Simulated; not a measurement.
# GeNH₃ (singlet): correlated methods under varied settings at distance Ge1–H4 = 1.706 Å

Aim: run GeNH₃ (singlet) at one geometry under a spread of methods and options, and see what each costs and gives.

Program: an electronic-structure code, Gaussian basis. Level of theory: the settings change from run to run. These are calculated values, not measurements.

16 further runs of the same task are left out: 1 for a mislabelled method, 11 that didn't finish, 4 set aside as unsound or not needed.

### 1 The system

The geometry derives from a PBE0/def2-TZVP stationary point (not a proven minimum). One bond is set to the value named and the two fragments are kept rigid. No spin-orbit coupling is included. The filled d shell of Ge may be among the frozen orbitals whatever the setting's name suggests; the logs give the count.

5 atoms, charge 0, spin multiplicity 1.

Atoms are counted from 1 here; the program's logs count them from 0.

Bond lengths: Ge1–N2 1.703 Å, Ge1–H3 1.543 Å, Ge1–H4 1.706 Å, N2–H5 1.020 Å. Angles: N2–Ge1–H3 128.8°, N2–Ge1–H4 117.8°, H3–Ge1–H4 113.4°, Ge1–N2–H5 110.9°.

### 2 CCSDT(Q) on UHF/STO-3G

The input, in.yaml:

```yaml
crystal:
  periodic: [false, false, false]
  atoms:
    - {symbol: Ge, position_ang: [0.000000, 0.015228, 0.269190]}
    - {symbol: N, position_ang: [0.000000, -0.126796, -1.428327]}
    - {symbol: H, position_ang: [0.000000, 1.294312, 1.131480]}
    - {symbol: H, position_ang: [0.000000, -1.421999, 1.188327]}
    - {symbol: H, position_ang: [0.000000, 0.792250, -1.871157]}
basis:
  gaussian: {orbitals: STO-3G}
magnetization: {spin_polarized: true, initial_magnetization: 0}
correlation: {method: ccsdt_q, electrons: outside_noble_gas}
scf: {lower_state_search: off}
```

The run is started by

```console
dft run in.yaml --threads 1 --pin off --events-out ev --progress --plain --max-ram 2393MiB
```

What it wrote, shortened:

```text
Functional definition: HF
  name "HF"
  cite "Fock, Z. Phys. 61, 126 (1930) doi:10.1007/BF01340294"
  parent pbe
[...]
367 factors; integrals over basis functions are off by at most 3.6e-8 eV
[...]
mean field -57337.73653015 eV, -2107.1229525694 hartree, gradient 1.2e-6 eV, S^2 0.000000; 0 other end points of the search recorded, 0 dependent functions left out
15 core orbitals not correlated, not the lowest: weight in the atoms' cores, before any rotation towards them, 0.926 or more for the frozen orbitals, at most 0.058 for the correlated occupied ones
reference -57337.73653015 eV, -2107.1229525694 hartree; 6, 6 occupied and 5, 5 virtual orbitals, 367 factors
second order -3.43039693 eV of doubles, -0.00000000 eV of singles
cycle   1  -3.81979798 eV  change   -3.9e-1 eV  update   1.1e-1
[...]
cycle  14  -4.38502038 eV  change   -7.9e-7 eV  update   7.7e-7
perturbative correction -0.01189647 eV, -0.0004371873 hartree
Total energy: -57342.13344701 eV, -2107.2845362834 hartree
Checks for a lower state left out: stability, starts, cluster_reference, orbital_swaps, neighbouring_geometries, increment
```

Wall time 1.6 s (1 thread of Arm Neoverse V2, shared host).

From the report: ⟨S²⟩ of the determinant 0.000 (pure singlet: 0.00); correlation -4.3969 eV; T1 0.015; largest double amplitude 0.27.

### 3 HF/def2-mTZVP

in.yaml, as its differences from that of step 2:

```diff
@@ -9,5 +9,5 @@
 basis:
-  gaussian: {orbitals: STO-3G}
+  gaussian: {orbitals: def2-mTZVP}
 magnetization: {spin_polarized: true, initial_magnetization: 0}
-correlation: {method: ccsdt_q, electrons: outside_noble_gas}
-scf: {lower_state_search: off}
+hamiltonian: {xc: hf}
+output: {orbitals: {seedname: orbitals}}
```

Launched as before.

What it wrote:

```text
Functional definition: HF
  name "HF"
  cite "Fock, Z. Phys. 61, 126 (1930) doi:10.1007/BF01340294"
  parent pbe
  exchange = exact_x
  correlation = 0
603 factors; integrals over basis functions are off by at most 1.2e-3 eV
mean field evaluation 1: about -57996.2717 eV, gradient 3.1e1 eV
mean field evaluation 2: about -57996.2727 eV, gradient 3.1e1 eV
mean field evaluation 4: about -58000.6410 eV, gradient 2.3e0 eV
mean field evaluation 8: about -58000.6946 eV, gradient 1.7e-1 eV
mean field evaluation 16: about -58000.8223 eV, gradient 3.4e-1 eV
mean field evaluation 32: about -57987.7110 eV, gradient 1.6e1 eV
mean field evaluation 64: about -58000.6925 eV, gradient 3.8e-1 eV
mean field -58000.82593452 eV, -2131.4910387219 hartree, gradient 2.0e-5 eV, S^2 0.430160; 2 other end points of the search recorded, 0 dependent functions left out
reference -58000.82593452 eV, -2131.4910387219 hartree; 21, 21 occupied and 43, 43 virtual orbitals, 603 factors
Total energy: -58000.82593452 eV, -2131.4910387219 hartree
```

Run time: 1.6 s. Hardware: 1 thread of Arm Neoverse V2, shared host.

From the report: ⟨S²⟩ of the determinant 0.430 (pure singlet: 0.00).

### 4 CCSD on RHF/cc-pVDZ

in.yaml, as its differences from that of step 3:

```diff
@@ -9,5 +9,5 @@
 basis:
-  gaussian: {orbitals: def2-mTZVP}
-magnetization: {spin_polarized: true, initial_magnetization: 0}
-hamiltonian: {xc: hf}
-output: {orbitals: {seedname: orbitals}}
+  gaussian: {orbitals: cc-pVDZ, fitting: {mean_field: def2-universal-jkfit}}
+magnetization: {spin_polarized: false}
+correlation: {method: ccsd, electrons: outside_noble_gas}
+accuracy: high
```

The command is unchanged.

What it wrote, shortened:

```text
Functional definition: HF
  name "HF"
  cite "Fock, Z. Phys. 61, 126 (1930) doi:10.1007/BF01340294"
  parent pbe
[...]
397 factors; integrals over basis functions are off by at most 4.5e-1 eV
[...]
mean field -57999.58043698 eV, -2131.4452675314 hartree, gradient 1.1e-8 eV, S^2 0.000000; 0 other end points of the search recorded, 0 dependent functions left out; unrestricted orbitals would lower it
[...]
15 core orbitals not correlated: weight in the atoms' cores, before any rotation towards them, 0.998 or more for the frozen orbitals, at most 0.003 for the correlated occupied ones
reference -57999.58043698 eV, -2131.4452675314 hartree; 6, 6 occupied and 35, 35 virtual orbitals, 397 factors
second order -7.60481366 eV of doubles, -0.00000000 eV of singles
cycle   1  -7.73710917 eV  change   -1.3e-1 eV  update   1.1e-1
[...]
cycle  23  -8.18295367 eV  change  -8.2e-10 eV  update  5.1e-10
Total energy: -58007.76339065 eV, -2131.7459855321 hartree
```

It took 0.6 s on 1 thread of Arm Neoverse V2, shared host.

From the report: correlation -8.1830 eV; T1 0.023; largest double amplitude 0.14.

### 5 BCCD/cc-pVDZ

in.yaml, as its differences from that of step 4:

```diff
@@ -9,5 +9,6 @@
 basis:
-  gaussian: {orbitals: cc-pVDZ, fitting: {mean_field: def2-universal-jkfit}}
+  gaussian: {orbitals: cc-pVDZ}
 magnetization: {spin_polarized: false}
-correlation: {method: ccsd, electrons: outside_noble_gas}
-accuracy: high
+hamiltonian: {xc: {name: PBE0}, pseudopotentials: {relativity: none}}
+correlation: {method: bccd, electrons: valence}
+scf: {lower_state_search: off}
```

The command is unchanged.

What it wrote, shortened:

```text
Functional definition: PBE0
  name "PBE0"
  cite "Adamo & Barone, J. Chem. Phys. 110, 6158 (1999) doi:10.1063/1.478522"
  cite "Perdew, Burke & Ernzerhof, Phys. Rev. Lett. 77, 3865 (1996) doi:10.1103/PhysRevLett.77.3865"
  parent pbe
[...]
594 factors; integrals over basis functions are off by at most 1.1e-3 eV
[...]
mean field -58045.31121454 eV, -2133.1258426093 hartree, gradient 1.6e-6 eV, S^2 0.000000; 0 other end points of the search recorded, 0 dependent functions left out
10 core orbitals not correlated: weight in the atoms' cores, before any rotation towards them, 1.000 or more for the frozen orbitals, at most 0.000 for the correlated occupied ones
reference -57999.10916562 eV, -2131.4279486283 hartree; 11, 11 occupied and 35, 35 virtual orbitals, 594 factors
second order -8.71361956 eV of doubles, -0.37246656 eV of singles
cycle   1  -8.62649877 eV  change    4.5e-1 eV  update   1.3e-1
[...]
cycle  10  -9.12600696 eV  change    1.5e-5 eV  update   2.3e-5
Total energy: -58008.23517257 eV, -2131.7633231981 hartree
Checks for a lower state left out: stability, starts, cluster_reference, orbital_swaps, neighbouring_geometries, increment
```

It took 1.3 s on 1 thread of Arm Neoverse V2, shared host.

From the report: correlation -9.1260 eV; largest double amplitude 0.14.

### 6 BCCD on RHF/6-31G*

in.yaml, as its differences from that of step 5:

```diff
@@ -9,6 +9,5 @@
 basis:
-  gaussian: {orbitals: cc-pVDZ}
+  gaussian: {orbitals: "6-31G*"}
 magnetization: {spin_polarized: false}
-hamiltonian: {xc: {name: PBE0}, pseudopotentials: {relativity: none}}
-correlation: {method: bccd, electrons: valence}
-scf: {lower_state_search: off}
+correlation: {method: bccd, electrons: outside_noble_gas}
+output: {forces: true}
```

Same command.

What it wrote, shortened:

```text
Functional definition: HF
  name "HF"
  cite "Fock, Z. Phys. 61, 126 (1930) doi:10.1007/BF01340294"
  parent pbe
[...]
542 factors; integrals over basis functions are off by at most 8.0e-4 eV
[...]
mean field -57992.31891006 eV, -2131.1784113392 hartree, gradient 4.3e-6 eV, S^2 0.000000; 0 other end points of the search recorded, 0 dependent functions left out; unrestricted orbitals would lower it
15 core orbitals not correlated: weight in the atoms' cores, before any rotation towards them, 0.998 or more for the frozen orbitals, at most 0.003 for the correlated occupied ones
reference -57992.31891006 eV, -2131.1784113392 hartree; 6, 6 occupied and 35, 35 virtual orbitals, 542 factors
second order -7.12927070 eV of doubles, -0.00000000 eV of singles
cycle   1  -7.21485882 eV  change   -8.6e-2 eV  update   1.1e-1
[...]
cycle  12  -7.62476976 eV  change   -8.0e-6 eV  update   3.4e-6
[...]
Total energy: -57999.94367982 eV, -2131.4586164597 hartree
Atom 0 at     0.000000     0.015228     0.269190 Å, force    -0.000000    -1.774641     1.566625 eV/Å
Atom 1 at     0.000000    -0.126796    -1.428327 Å, force     0.000000    -0.343389    -0.534269 eV/Å
Atom 2 at     0.000000     1.294312     1.131480 Å, force     0.000000     0.237796     0.194574 eV/Å
Atom 3 at     0.000000    -1.421999     1.188327 Å, force    -0.000000     1.612905    -1.050856 eV/Å
Atom 4 at     0.000000     0.792250    -1.871157 Å, force    -0.000000     0.267328    -0.176074 eV/Å
Dipole moment:     0.000000     0.374566     0.411349 e Å
```

Run time: 1.8 s. Hardware: 1 thread of Arm Neoverse V2, shared host.

From the report: correlation -7.6248 eV; largest double amplitude 0.14.

### 7 MP2 on UHF/6-31G

in.yaml, as its differences from that of step 6:

```diff
@@ -9,5 +9,4 @@
 basis:
-  gaussian: {orbitals: "6-31G*"}
-magnetization: {spin_polarized: false}
-correlation: {method: bccd, electrons: outside_noble_gas}
-output: {forces: true}
+  gaussian: {orbitals: 6-31G}
+magnetization: {spin_polarized: true, initial_magnetization: 0}
+correlation: {method: mp2, electrons: outside_noble_gas}
```

Same command.

What it wrote:

```text
Functional definition: HF
  name "HF"
  cite "Fock, Z. Phys. 61, 126 (1930) doi:10.1007/BF01340294"
  parent pbe
  exchange = exact_x
  correlation = 0
483 factors; integrals over basis functions are off by at most 4.1e-4 eV
mean field evaluation 1: about -57985.9561 eV, gradient 2.8e1 eV
mean field evaluation 2: about -57985.9593 eV, gradient 2.8e1 eV
mean field evaluation 4: about -57989.9166 eV, gradient 1.6e0 eV
mean field evaluation 8: about -57989.9573 eV, gradient 1.6e-1 eV
mean field evaluation 16: about -57990.1610 eV, gradient 4.3e-1 eV
mean field evaluation 32: about -57981.5389 eV, gradient 1.4e1 eV
mean field -57990.17365270 eV, -2131.0995745851 hartree, gradient 6.4e-6 eV, S^2 0.492152; 4 other end points of the search recorded, 0 dependent functions left out
15 core orbitals not correlated: weight in the atoms' cores, before any rotation towards them, 0.989 or more for the frozen orbitals, at most 0.008 for the correlated occupied ones
reference -57990.17365270 eV, -2131.0995745851 hartree; 6, 6 occupied and 23, 23 virtual orbitals, 483 factors
second order -4.28483523 eV of doubles, -0.00000000 eV of singles
Total energy: -57994.45848793 eV, -2131.2570393755 hartree
```

Wall time 1.1 s (1 thread of Arm Neoverse V2, shared host).

From the report: ⟨S²⟩ of the determinant 0.492 (pure singlet: 0.00).

### 8 CISD/def2-mTZVP

in.yaml, as its differences from that of step 7:

```diff
@@ -9,4 +9,3 @@
 basis:
-  gaussian: {orbitals: 6-31G}
-magnetization: {spin_polarized: true, initial_magnetization: 0}
-correlation: {method: mp2, electrons: outside_noble_gas}
+  gaussian: {orbitals: def2-mTZVP, fitting: {mean_field: def2-universal-jkfit}}
+correlation: {active_space: {ras: {orbitals: [11, 0, 43], electrons: 22, max_holes: 2, max_particles: 2}, fixed_orbitals: true}}
```

Launched as before.

What it wrote:

```text
Functional definition: HF
  name "HF"
  cite "Fock, Z. Phys. 61, 126 (1930) doi:10.1007/BF01340294"
  parent pbe
  exchange = exact_x
  correlation = 0
397 factors; integrals over basis functions are off by at most 8.6e-1 eV
mean field evaluation 1: about -57996.2716 eV, gradient 4.3e1 eV
mean field evaluation 2: about -57996.3579 eV, gradient 4.4e1 eV
mean field evaluation 4: about -58000.6867 eV, gradient 1.0e0 eV
mean field evaluation 8: about -58000.6946 eV, gradient 1.2e-6 eV
mean field -58000.69461907 eV, -2131.4862129680 hartree, gradient 1.2e-6 eV, S^2 0.000000; 0 other end points of the search recorded, 0 dependent functions left out
reference -58000.69461907 eV, -2131.4862129680 hartree; 21, 21 occupied and 43, 43 virtual orbitals, 397 factors
state -58010.56808614 eV, -2131.8490561902 hartree
Total energy: -58010.56808614 eV, -2131.8490561902 hartree
```

It took 5.5 s on 1 thread of Arm Neoverse V2, shared host.

From the report: 169,014 determinants.

### 9 CCSD(T) on RHF/def2-SVP

in.yaml, as its differences from that of step 8:

```diff
@@ -9,3 +9,4 @@
 basis:
-  gaussian: {orbitals: def2-mTZVP, fitting: {mean_field: def2-universal-jkfit}}
-correlation: {active_space: {ras: {orbitals: [11, 0, 43], electrons: 22, max_holes: 2, max_particles: 2}, fixed_orbitals: true}}
+  gaussian: {orbitals: def2-SVP}
+magnetization: {spin_polarized: false}
+correlation: {method: ccsd_t, electrons: outside_noble_gas}
```

Launched as before.

What it wrote, shortened:

```text
Functional definition: HF
  name "HF"
  cite "Fock, Z. Phys. 61, 126 (1930) doi:10.1007/BF01340294"
  parent pbe
[...]
610 factors; integrals over basis functions are off by at most 1.2e-3 eV
[...]
mean field -57991.98645814 eV, -2131.1661939564 hartree, gradient 1.6e-6 eV, S^2 0.000000; 0 other end points of the search recorded, 0 dependent functions left out; unrestricted orbitals would lower it
15 core orbitals not correlated: weight in the atoms' cores, before any rotation towards them, 0.998 or more for the frozen orbitals, at most 0.003 for the correlated occupied ones
reference -57991.98645814 eV, -2131.1661939564 hartree; 6, 6 occupied and 40, 40 virtual orbitals, 610 factors
second order -7.61108064 eV of doubles, -0.00000000 eV of singles
cycle   1  -7.72201896 eV  change   -1.1e-1 eV  update   1.1e-1
[...]
cycle  11  -8.17046383 eV  change   -9.5e-6 eV  update   7.0e-6
perturbative correction -0.33496881 eV, -0.0123098768 hartree
Total energy: -58000.49189078 eV, -2131.4787628408 hartree
```

Wall time 0.81 s (1 thread of Arm Neoverse V2, shared host).

From the report: correlation -8.5054 eV; T1 0.023; largest double amplitude 0.14.

### 10 All runs side by side

```
                          level         correlated  functions  energy (eV)    time
         CCSDT(Q) on UHF/STO-3G  outside noble gas         26  -57342.1334   1.6 s
                  HF/def2-mTZVP                            64  -58000.8259   1.6 s
            CCSD on RHF/cc-pVDZ  outside noble gas         56  -58007.7634   0.6 s
BCCD/cc-pVDZ (on PBE0 orbitals)            valence         56  -58008.2352   1.3 s
             BCCD on RHF/6-31G*  outside noble gas         56  -57999.9437   1.8 s
               MP2 on UHF/6-31G  outside noble gas         44  -57994.4585   1.1 s
                CISD/def2-mTZVP            valence         64  -58010.5681   5.5 s
        CCSD(T) on RHF/def2-SVP  outside noble gas         61  -58000.4919  0.81 s
```

### 11 What came out

| quantity | value |
| --- | --- |
| runs | 8 |
| quickest | CCSD on RHF/cc-pVDZ, 0.6 s |
| slowest | CISD/def2-mTZVP, 5.5 s |

In words: Total energies in different bases, with other cores or another treatment of relativity can't be set against each other. CISD/def2-mTZVP took 9 times as long as CCSD on RHF/cc-pVDZ; the jobs differ in more than the method.
